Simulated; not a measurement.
# Me2NH on Ge (111), part 2 of 4

Aim: for Ge, adsorb Me2NH from several starts and take the binding apart.

DFT PBE+D3(BJ), scalar-relativistic, plane waves, PAW. The steps go on from the part before.

**3. Me2NH, flat, over a top (Ge) site**

input.yaml reads:

```yaml
crystal:
  lattice:
    - [8.0601468051, 0.0, 0.0]
    - [-4.0300734025, 6.9802918914, 0.0]
    - [0.0, 0.0, 25.2096764426]
  atoms:
    - { symbol: Ge, position: [0.6666666667, 0.3333333333, 0.3780294453] }
    - { symbol: Ge, position: [0.6666666667, 0.8333333333, 0.3780294453] }
    - { symbol: Ge, position: [0.1666666667, 0.3333333333, 0.3780294453] }
    - { symbol: Ge, position: [0.1666666667, 0.8333333333, 0.3780294453] }
    - { symbol: Ge, position: [0.5, 0.5, 0.4106611726] }
    - { symbol: Ge, position: [0.5, 0.0, 0.4106611726] }
    - { symbol: Ge, position: [0.0, 0.5, 0.4106611726] }
    - { symbol: Ge, position: [0.0, 0.0, 0.4106611726] }
    - { symbol: Ge, position: [0.0, 0.5, 0.508484548] }
    - { symbol: Ge, position: [0.0, 0.0, 0.508484548] }
    - { symbol: Ge, position: [0.5, 0.5, 0.508484548] }
    - { symbol: Ge, position: [0.5, 0.0, 0.508484548] }
    - { symbol: Ge, position: [0.8333333333, 0.6666666667, 0.540951505] }
    - { symbol: Ge, position: [0.8333333333, 0.1666666667, 0.540951505] }
    - { symbol: Ge, position: [0.3333333333, 0.6666666667, 0.540951505] }
    - { symbol: Ge, position: [0.3333333333, 0.1666666667, 0.540951505] }
    - { symbol: H, position: [0.6666666667, 0.3333333333, 0.3161043227] }
    - { symbol: H, position: [0.6666666667, 0.8333333333, 0.3161043227] }
    - { symbol: H, position: [0.1666666667, 0.3333333333, 0.3161043227] }
    - { symbol: H, position: [0.1666666667, 0.8333333333, 0.3161043227] }
    - { symbol: C, position: [0.661860485, 0.6687974763, 0.6550267494] }
    - { symbol: "N", position: [0.8333333333, 0.6666666667, 0.6369463904] }
    - { symbol: C, position: [0.828966283, 0.4919824362, 0.6550267494] }
    - { symbol: H, position: [0.6525428611, 0.6638141162, 0.6990852284] }
    - { symbol: H, position: [0.5311438265, 0.5455510273, 0.6379698069] }
    - { symbol: H, position: [0.667988295, 0.8026174383, 0.64125426] }
    - { symbol: H, position: [0.9522382888, 0.7833536975, 0.654427773] }
    - { symbol: H, position: [0.823730248, 0.4826723558, 0.6990852284] }
    - { symbol: H, position: [0.9604274169, 0.4931903877, 0.64125426] }
    - { symbol: H, position: [0.7031907156, 0.3635024558, 0.6379698069] }
basis:
  ecutwfc: 420
kpoints:
  mp_grid: { grid: [3, 3, 1] }
hamiltonian:
  xc: pbe
  dispersion: d3bj
scf:
  occupations: { method: gaussian, width: 0.1 }
output:
  forces: true
  eigenvalues: true
  write_density: true
  write_potential: true
  elf: true
  volumetric_format: npy
relax:
  adjacent_minimum: "off"
  f_tol: 0.04
  max_steps: 100
  constraints: [{ sites: [0, 1, 2, 3, 4, 5, 6, 7] }]
efield:
  axis: 3
  dipole_correction: true
  ramp_width: 0.04
```

Command:

```sh
> dft run input.yaml --threads 4 --pin off --max-ram 10240MiB --backend cpu --events-out ev --progress --plain --runs-dir out
```

Log:

```text
Warning: RAYON_NUM_THREADS=4 ignored (pool sized by the plan → 4); use --threads N
Engine: dft, x86_64-unknown-linux-gnu
Pseudopotentials: kind: paw
Pseudopotential: Ge, paw, valence charge 14, recommended cutoff 420 eV (normal), Ge.paw
Pseudopotential: H, paw, valence charge 1, recommended cutoff 420 eV (normal), H.paw
Pseudopotential: C, paw, valence charge 4, recommended cutoff 420 eV (normal), C.paw
Pseudopotential: N, paw, valence charge 5, recommended cutoff 420 eV (normal), N.paw
Functional definition: PBE
  parameter kappa = 0.804
  parameter beta = 0.06672455060314922
  exchange = pbe_x(kappa = kappa, mu = beta*pi^2/3)
  correlation = pbe_c(beta = beta)
Crystal: 30 atoms, lattice volume = 1418.351 Å³
Basis set: ecut = 420 eV, 27835 PW (Γ), exchange–correlation on 108×108×360 points (8 copies of the dense FFT grid, shifted against one another)
Bands: 154, of which v1, the nominal top of the filled ones, is band 124 counted from 1 (123 counted from 0)
Symmetry: 1 space group operations
Space group: P1 (ITA 1), of the structure as read, at distance tolerance 1.1e-4 Å
k-points: 5 of 9 (time reversal used)
Non-local potential: Ge, projectors of the file, l = 0: 2, l = 1: 2, l = 2: 3, l = 3: 1
Non-local potential: H, projectors of the file, l = 0: 2, l = 1: 1
Non-local potential: C, projectors of the file, l = 0: 2, l = 1: 2, l = 2: 1
Non-local potential: N, projectors of the file, l = 0: 2, l = 1: 2, l = 2: 1
PAW form: soft (Blöchl's): semilocal exchange-correlation on the pseudo side does not see the compensation charge
PAW one-centre angular grid: Ge, 590 points (default); XC on 64 Gauss nodes
PAW one-centre angular grid: H, 110 points (default); XC on 64 Gauss nodes
PAW one-centre angular grid: C, 110 points (default); XC on 64 Gauss nodes
PAW one-centre angular grid: N, 110 points (default); XC on 64 Gauss nodes
Initial density: superposition of atomic densities (neutral atoms: chi_scale 0, normalization atom), corrected by the library's trained network
Initial wavefunctions: pseudopotential atomic-orbital guess
Functional: x = pbe(κ = 0.804, μ = 0.2195149727645171), c = pbe(β = 0.06672455060314922)
SCF iter   1: F=—  HF=-69780.844209 eV  |F-HF|=—  |Δ(HF+E_count)|=         —  Δρ=2.69e-3  dr2=3.66e-1  ethr=1.77e-3  p=0.182 e·Å  D=2.33e-2 V/Å  ΔV_dip=-0.59 eV  dr2_dipole=6.26e-2  V_vac-E_F(+/−)=3.88/4.47 eV  ⟨swp⟩=6.0  Hψ=2956  notcnv=0  defer=55
efield: sawtooth ramp at fractional position 0.9876 (placed from the atoms, in the widest stretch of the axis that holds none; the zero of the levels goes with the place), width 0.0400; the density the first Hamiltonian is built on has a dipole p = 0.182 e·Å; the dipole correction subtracts the counter field D = 2.33e-2 V/Å, which shifts the + side's vacuum level by -0.59 eV against the − side's; the planar-averaged density in the ramp window peaks in size at 2.5e-5 e/Å³
preconditioner: auto → LDOS  [metal: Δε(μ)=0.049 eV  Ē_g=21.264 eV  σ=0.100 eV  W_gap=0.27  n_scr=214 (ndim 8)  ℏωp=15.5 eV  f_vac=0.636  D(μ)=13.68/eV (n_scr^D=52)  β→1.0]
SCF iter   2: F=—  HF=-69780.734940 eV  |F-HF|=—  |Δ(HF+E_count)|=   1.09e-1  Δρ=1.75e-3  dr2=7.57e-2  ethr=1.48e-4  p=0.496 e·Å  D=6.32e-2 V/Å  ΔV_dip=-1.59 eV  dr2_dipole=4.57e-6  V_vac-E_F(+/−)=2.85/4.45 eV  ⟨swp⟩=2.6  Hψ=1556  notcnv=0  defer=106
SCF iter   3: F=—  HF=-69780.730571 eV  |F-HF|=—  |Δ(HF+E_count)|=   4.37e-3  Δρ=1.16e-3  dr2=3.97e-2  ethr=3.05e-5  p=0.511 e·Å  D=6.52e-2 V/Å  ΔV_dip=-1.64 eV  dr2_dipole=2.32e-5  V_vac-E_F(+/−)=2.83/4.47 eV  ⟨swp⟩=3.0  Hψ=1386  notcnv=0  defer=106
SCF iter   4: F=—  HF=-69780.720418 eV  |F-HF|=—  |Δ(HF+E_count)|=   1.02e-2  Δρ=5.30e-4  dr2=1.48e-2  ethr=1.60e-5  p=0.551 e·Å  D=7.02e-2 V/Å  ΔV_dip=-1.77 eV  dr2_dipole=1.36e-3  V_vac-E_F(+/−)=2.70/4.47 eV  ⟨swp⟩=2.0  Hψ=1353  notcnv=0  defer=106
SCF iter   5: F=—  HF=-69780.720653 eV  |F-HF|=—  |Δ(HF+E_count)|=   2.36e-4  Δρ=3.35e-4  dr2=7.46e-3  ethr=5.98e-6  p=0.562 e·Å  D=7.17e-2 V/Å  ΔV_dip=-1.81 eV  dr2_dipole=1.29e-3  V_vac-E_F(+/−)=2.66/4.47 eV  ⟨swp⟩=2.2  Hψ=1196  notcnv=0  defer=104
SCF iter   6: F=—  HF=-69780.719906 eV  |F-HF|=—  |Δ(HF+E_count)|=   7.47e-4  Δρ=1.38e-4  dr2=1.95e-3  ethr=3.01e-6  p=0.562 e·Å  D=7.17e-2 V/Å  ΔV_dip=-1.81 eV  dr2_dipole=4.83e-4  V_vac-E_F(+/−)=2.66/4.47 eV  ⟨swp⟩=2.0  Hψ=986  notcnv=0  defer=104
SCF iter   7: F=—  HF=-69780.719727 eV  |F-HF|=—  |Δ(HF+E_count)|=   1.79e-4  Δρ=6.92e-5  dr2=3.19e-4  ethr=7.87e-7  p=0.560 e·Å  D=7.14e-2 V/Å  ΔV_dip=-1.80 eV  dr2_dipole=6.13e-5  V_vac-E_F(+/−)=2.66/4.46 eV  ⟨swp⟩=2.0  Hψ=964  notcnv=0  defer=104
SCF iter   8: F=-69780.719693 eV  HF=-69780.719705 eV  |F-HF|=1.18e-5  |Δ(HF+E_count)|=   2.17e-5  Δρ=2.92e-5  dr2=3.81e-5  ethr=1.61e-8  p=0.559 e·Å  D=7.13e-2 V/Å  ΔV_dip=-1.80 eV  dr2_dipole=7.39e-6  V_vac-E_F(+/−)=2.66/4.45 eV  ⟨swp⟩=19.0  Hψ=7318  notcnv=0
SCF 1 converged in 8 iterations: F = -69780.719693 eV  dr2 = 3.81e-5
relax step   1: F+E_penalty+E_count = -69780.71969344 eV  Δ(F+E_penalty+E_count) = +0.000e0 eV  max|allowed force component| = 8.526e-1 eV/Å  Δτ_max = 0.0000 Å  (8 SCF iters, dr2 threshold 4.00e-5 eV, accepted)
[... 14 lines left out ...]
relax step   2: F+E_penalty+E_count = -69781.16600648 eV  Δ(F+E_penalty+E_count) = -4.463e-1 eV  max|allowed force component| = 5.246e-1 eV/Å  Δτ_max = 0.1947 Å  (8 SCF iters, dr2 threshold 4.54e-5 eV, accepted)
[... 37 lines left out ...]
relax step   5: F+E_penalty+E_count = -69781.61283113 eV  Δ(F+E_penalty+E_count) = -1.112e-1 eV  max|allowed force component| = 3.443e-1 eV/Å  Δτ_max = 0.1951 Å  (9 SCF iters, dr2 threshold 2.55e-5 eV, accepted)
[... 55 lines left out ...]
relax step  10: F+E_penalty+E_count = -69782.11147758 eV  Δ(F+E_penalty+E_count) = -9.315e-2 eV  max|allowed force component| = 2.322e-1 eV/Å  Δτ_max = 0.1948 Å  (5 SCF iters, dr2 threshold 1.00e-4 eV, accepted)
[... 51 lines left out ...]
relax step  15: F+E_penalty+E_count = -69782.16938148 eV  Δ(F+E_penalty+E_count) = -4.405e-3 eV  max|allowed force component| = 1.161e-1 eV/Å  Δτ_max = 0.1239 Å  (5 SCF iters, dr2 threshold 1.20e-5 eV, accepted)
[... 36 lines left out ...]
relax step  19: F+E_penalty+E_count = -69782.17458960 eV  Δ(F+E_penalty+E_count) = -3.102e-4 eV  max|allowed force component| = 2.709e-2 eV/Å  Δτ_max = 0.0289 Å  (6 SCF iters, accepted)
WARN: The output density's exchange-correlation potential varies sharply where the density is thin. Do not read a vacuum level from v_tot or v_xc, or from such a field of the output density. On a cell that repeats whose density bears no net charge and no dipole along the vacuum's axis use v_es (v_loc + v_h of the components); under efield.dipole_correction with no amplitude use v_es + v_field, which holds any external_charges[].barrier, or the levels of the report's work_function block, which leave it out; under a non-zero efield.amplitude the vacuum is tilted and has no level; on a cell that repeats and bears such a dipole with no correction it is tilted too, and efield.dipole_correction with no amplitude gives each side of its ramp a level where efield: is served; in a cell that repeats whose density bears a net charge (total_charge, or a fill off its count) it is curved and has none; of a slab under crystal.periodic whose density bears no net charge use v_es, which has a level on each side, short of where the two are joined; of another it falls or rises all the way out and has none; of a slab beside external_charges read slab_vacuum_level instead, which it has where they leave it neutral. The grid or the basis barely resolves most such structure, and the values can differ between equally converged runs; as a rule a tighter scf.convergence.dr2_threshold does not remove it. Where the density itself ripples (under the LDA too) a higher basis.ecutwfc lessens it. The files hold the spikes' plane waves up to the density's cutoff. Files: v_tot_of_output_density and the like, and their columns of v_z.tsv (output.write_potential); v_xc_of_output_density and the like, and their columns of v_comp_z.tsv (output.write_potential_components). Measured: with its Gaussian average of σ = 0.25 Å subtracted twice, the exchange-correlation potential is over 0.1 eV at 1404 of the grid points where the equally averaged density (valence and model cores) is under 1e-3 e/Å³, and 0.608 eV at the most among them, at an averaged density of 9.4e-4 e/Å³. The input density's (outcome.potential() and, of a run that writes arrays, v_tot and v_xc) is over 0.1 eV, so measured, at 1380 points of its own thin density, 0.607 eV at the most. See output.write_potential in the manual, Limitations
SCF converged after 6 iterations
Free energy (F): -69782.174590 eV
Harris-Foulkes:  -69782.174590 eV  (|F-HF|=5.25e-8)
Internal energy: -69782.165861 eV  (E = F + TS)
E sigma→0 (E₀):  -69782.170225 eV
Entropy (-TS):   -0.008729 eV (-0.291 meV/atom)
Fermi energy:    -0.269024 eV
Dipole field:    D = 0.056537 V/Å  (p = 0.443154 e·Å, saw-weighted, corrected)
Work function:   Φ+ = 3.0303 eV   Φ− = 4.4556 eV
Levels:          The Fermi level and band energies are counted from a zero that moves with the ramp; work functions are not
--- Per-component energies (eV) ---
  E_band       = -4514.137911
  E_kinetic    = 2236.786619
  E_local      = -253477.775864  (includes V_loc(G=0)·N_el)
  E_nonlocal   = 6806.421195
  E_hartree    = 123144.023933
  E_xc         = -1457.344329
  E_vxc        = -1346.754378  (∫ρ·V_xc dr)
  E_paw        = -32642.745219  (= ΣΔE_a)
  E_vpaw       = -5033.836769  (= ΣTr[D̂ρ^β])
  E_aug_tail   = -0.009845  (compensation charges beyond the density's cutoff)
  E_efield     = 0.012527  (sawtooth field / dipole correction)
  E_vefield    = 12.986941  (∫n·V_field dr)
  E_ewald      = 85612.568544
  E_disp       = -4.103421  (pairwise vdW)
  E_smearing   = -0.008729  (= −TS)
  E_closure    = 0.000000  (closes the sum)
  Σ components = -69782.174590   (vs F -69782.174590, Δ=0.00e0)
--- Forces (eV/Å), atoms counted from 1 ---
  atom   1  Ge     0.01287961     0.01933338     0.15758480
  atom   2  Ge     0.02313896     0.00156964     0.15941714
  atom   3  Ge     0.01660547     0.00899796     0.05948121
  atom   4  Ge    -0.00733265    -0.00446321     0.03987751
  atom   5  Ge    -0.07723943    -0.04667163     0.09218356
  atom   6  Ge     0.05741096     0.03322429     0.00988069
  atom   7  Ge     0.02710195    -0.07486516    -0.26223968
  atom   8  Ge    -0.05062724     0.06331881    -0.25082803
  atom   9  Ge     0.00254393     0.00080196     0.00068203
  atom  10  Ge    -0.00264997    -0.00110520    -0.00463620
  atom  11  Ge    -0.00374912    -0.00058899     0.00198320
  atom  12  Ge    -0.00020623    -0.00078262     0.00055551
  atom  13  Ge     0.00050922     0.01373786    -0.00291657
  atom  14  Ge     0.00233166    -0.00375289    -0.00000477
  atom  15  Ge     0.00177469    -0.00031357     0.00068309
  atom  16  Ge    -0.00206954     0.00028389    -0.00126987
  atom  17  H     -0.00007938    -0.00011970    -0.00013813
  atom  18  H     -0.00040689    -0.00025363    -0.00013314
  atom  19  H      0.00013336     0.00095586     0.00015267
  atom  20  H     -0.00007083    -0.00037335    -0.00024237
  atom  21  C      0.02211094    -0.01769975     0.00048277
  atom  22  N      0.00628227    -0.00330578     0.00125505
  atom  23  C     -0.00323658     0.02709480     0.01031026
  atom  24  H     -0.00076492    -0.00054796     0.00341339
  atom  25  H     -0.01735893    -0.01037082    -0.00033807
  atom  26  H      0.00306720     0.02296295    -0.01011066
  atom  27  H     -0.01029089    -0.00420636    -0.00483792
  atom  28  H      0.00061975    -0.00386623     0.00839294
  atom  29  H      0.01320586    -0.00862454    -0.00844026
  atom  30  H     -0.01366963    -0.01041735    -0.00009984
  max |Σ_I F_I| component: 1.00e-4 eV/Å
--- Band table (eV; the first three rows and the last of 5) ---
[... 4 lines left out ...]
--- Relaxed structure (19 steps of the walk, 19 accepted, 0 SCFs on fresh bases) ---
  F+E_penalty+E_count = -69782.17458960 eV   max|allowed force component| = 2.709e-2 eV/Å
  atoms:
    - { symbol: Ge, position: [0.6666666666999999, 0.3333333333, 0.37802944529999993] }
    - { symbol: Ge, position: [0.6666666666999999, 0.8333333333000001, 0.37802944529999993] }
    - { symbol: Ge, position: [0.16666666669999997, 0.3333333333, 0.37802944529999993] }
    - { symbol: Ge, position: [0.16666666669999994, 0.8333333333000001, 0.37802944529999993] }
    - { symbol: Ge, position: [0.5, 0.5, 0.4106611726] }
    - { symbol: Ge, position: [0.5, 0.0, 0.4106611726] }
    - { symbol: Ge, position: [-5.551115123125783e-17, 0.5, 0.4106611726] }
    - { symbol: Ge, position: [0.0, 0.0, 0.4106611726] }
    - { symbol: Ge, position: [0.015847096729836252, 0.5072468214129016, 0.5083639961363872] }
    - { symbol: Ge, position: [0.015952052314159384, 0.008409646901980974, 0.5084263440003476] }
    - { symbol: Ge, position: [0.46719670681816494, 0.48348303559346917, 0.5094273846456294] }
    - { symbol: Ge, position: [0.46151364244533105, -0.01937082609016321, 0.5099074947141816] }
    - { symbol: Ge, position: [0.8180460534641583, 0.6588154665138489, 0.5272256815083554] }
    - { symbol: Ge, position: [0.8119275589064683, 0.15586488633278647, 0.5145766374428794] }
    - { symbol: Ge, position: [0.3294626068335602, 0.6630001867873598, 0.5586490188049383] }
    - { symbol: Ge, position: [0.3297628872030417, 0.1663572616967827, 0.5587036738893517] }
    - { symbol: H, position: [0.6700488764365757, 0.3346123752488692, 0.31624248886010936] }
    - { symbol: H, position: [0.6701302075262032, 0.8354006208377459, 0.3162432452437039] }
    - { symbol: H, position: [0.16181764866898554, 0.3308467987461233, 0.3162976624322007] }
    - { symbol: H, position: [0.16448562034246922, 0.8322764733554564, 0.3161459323941998] }
    - { symbol: C, position: [0.7927940010504234, 0.7981619458327388, 0.6370734591008911] }
    - { symbol: N, position: [0.8670920494626531, 0.6840500412126027, 0.6111534761972456] }
    - { symbol: C, position: [0.7980356450593686, 0.49629107767626773, 0.6370023514987895] }
    - { symbol: H, position: [0.8269318785936319, 0.8143381122920437, 0.6796672453009216] }
    - { symbol: H, position: [0.6369158685195612, 0.7260092639569796, 0.6315750936653546] }
    - { symbol: H, position: [0.8581272700338711, 0.9397239957855762, 0.6183896808909055] }
    - { symbol: H, position: [1.0147276175524482, 0.7597776564277682, 0.612560001306439] }
    - { symbol: H, position: [0.8300471853089706, 0.5149280422717886, 0.6797118716616188] }
    - { symbol: H, position: [0.8691494442834441, 0.42493686269008896, 0.6187574503257767] }
    - { symbol: H, position: [0.6427390518096403, 0.407894781907606, 0.6309646708305011] }
```

It took 28 min on 4 threads of Intel Xeon at 2.50GHz (Skylake/Cascade Lake), shared host; peak memory 4.2 GiB.

Relaxation path:

| step | energy from step 1 (eV/cell) | largest force component (eV/Å) |
| --- | --- | --- |
| 1 | 0.0000 | 0.8526 |
| 2 | -0.4463 | 0.5246 |
| 3 | -0.6396 | 0.2788 |
| 4 | -0.7819 | 0.3004 |
| 5 | -0.8931 | 0.3443 |
| 6 | -0.9707 | 0.1947 |
| 7 | -1.0117 | 0.3652 |
| 8 | -1.1663 | 0.5645 |
| 9 | -1.2986 | 0.5105 |
| 10 | -1.3918 | 0.2322 |
| 11 | -1.4240 | 0.0925 |
| 12 | -1.4328 | 0.1108 |
| 13 | -1.4403 | 0.1034 |
| 14 | -1.4453 | 0.1174 |
| 15 | -1.4497 | 0.1161 |
| 16 | -1.4523 | 0.0899 |
| 17 | -1.4538 | 0.0806 |
| 18 | -1.4546 | 0.0512 |
| 19 | -1.4549 | 0.0271 |

Step 1 is the start.

From the log: work function 3.03 eV (top face), 4.46 eV (bottom face); gap on the mesh 0.12 eV, too small against the smearing to count; dipole along +c 0.443 e·Å per cell.

Plane-averaged electrostatic potential energy of an electron across the slab, counted from the Fermi level:

z (Å), V (eV) and a bar:
```
     2.24       4.46 ##############################
     2.80       4.46 ##############################
     3.08       4.46 ##############################
     3.64       4.46 ##############################
     3.92       4.46 ##############################
     4.48       4.46 ##############################
     4.76       4.46 ##############################
     5.32       4.45 ##############################
     5.60       4.45 ##############################
     6.16       4.44 ##############################
     6.44       4.43 ##############################
     7.00       4.30 ##############################
     7.28       4.10 #############################
     7.84       2.41 #########################
     8.12       2.18 #########################
     8.68       0.79 ######################
     8.96      -2.24 ###############
     9.52      -7.47 ####
     9.80      -9.09 
    10.36      -7.36 ####
    10.64      -4.97 #########
    11.20       0.63 ######################
    11.48       1.97 #########################
    12.04      -0.43 ###################
    12.32      -3.92 ###########
    12.88      -8.67 #
    13.17      -8.38 ##
    13.73      -4.68 ##########
    14.01      -2.99 ##############
    14.57      -0.14 ####################
    14.85       0.89 ######################
    15.41      -0.40 ###################
    15.69      -1.50 #################
    16.25      -0.16 ####################
    16.53       1.50 #######################
    17.09       2.11 #########################
    17.37       2.42 #########################
    17.93       2.95 ###########################
    18.21       3.00 ###########################
    18.77       3.03 ###########################
    19.05       3.03 ###########################
    19.61       3.03 ###########################
    19.89       3.03 ###########################
    20.45       3.03 ###########################
    20.73       3.03 ###########################
    21.29       3.03 ###########################
    21.57       3.03 ###########################
    22.13       3.03 ###########################
    22.41       3.03 ###########################
    22.97       3.03 ###########################
```

Density in a lattice plane of the grid's cell (edges 8.06 and 25.21 Å, at 0.500 of the third edge), which holds Ge and C and H.

Values in e/Å³, 12 rows by 6 columns:
```
 0.00  0.00  0.00  0.00  0.00  0.00
-0.01  0.00  0.00  0.00  0.00  0.00
 0.01  0.00  0.00  0.00  0.00  0.00
 0.02  0.00  0.00  0.01  0.11  1.63
 0.02  0.10  0.10  0.02  0.05  0.09
26.56  0.21  0.24 15.45  0.19  0.20
37.66  0.20  0.21 33.96  0.21  0.20
 0.03  0.05  0.05  0.03  0.05  0.05
 0.01  0.00  0.00  0.00  0.00  0.00
-0.01  0.00  0.00  0.00  0.00  0.00
 0.00  0.00  0.00  0.00  0.00  0.00
 0.01  0.00  0.00  0.01  0.00  0.00
```
Columns run along the first of these edges and rows up along the second, over one cell in 6 and 12 even steps from the bottom left corner. Atoms in the plane (fractional): Ge at (0.50, 0.41), Ge at (0.00, 0.41), Ge at (0.02, 0.51), Ge at (0.47, 0.51), C at (0.80, 0.64), H at (0.83, 0.68).

ELF in the same plane.

Values, 12 rows by 6 columns:
```
0.00 0.00 0.00 0.00 0.00 0.00
0.00 0.00 0.00 0.00 0.00 0.00
0.01 0.00 0.00 0.00 0.01 0.33
0.08 0.03 0.03 0.00 0.33 0.98
0.05 0.54 0.46 0.08 0.03 0.06
0.02 0.51 0.51 0.04 0.52 0.55
0.06 0.52 0.51 0.04 0.53 0.53
0.06 0.19 0.17 0.06 0.18 0.18
0.00 0.03 0.02 0.00 0.03 0.03
0.00 0.00 0.00 0.00 0.00 0.00
0.00 0.00 0.00 0.00 0.00 0.00
0.00 0.00 0.00 0.00 0.00 0.00
```
Columns run along the first of these edges and rows up along the second, over one cell in 6 and 12 even steps from the bottom left corner. Atoms in the plane (fractional): Ge at (0.50, 0.41), Ge at (0.00, 0.41), Ge at (0.02, 0.51), Ge at (0.47, 0.51), C at (0.80, 0.64), H at (0.83, 0.68).

Both are smooth fields of the valence electrons: close to the nuclei they are not physical.

Outside the cores ELF peaks at 1.00 at H; 0.92 on the C–N line, 0.7 Å from C.

(Continued in part 3 of 4.)
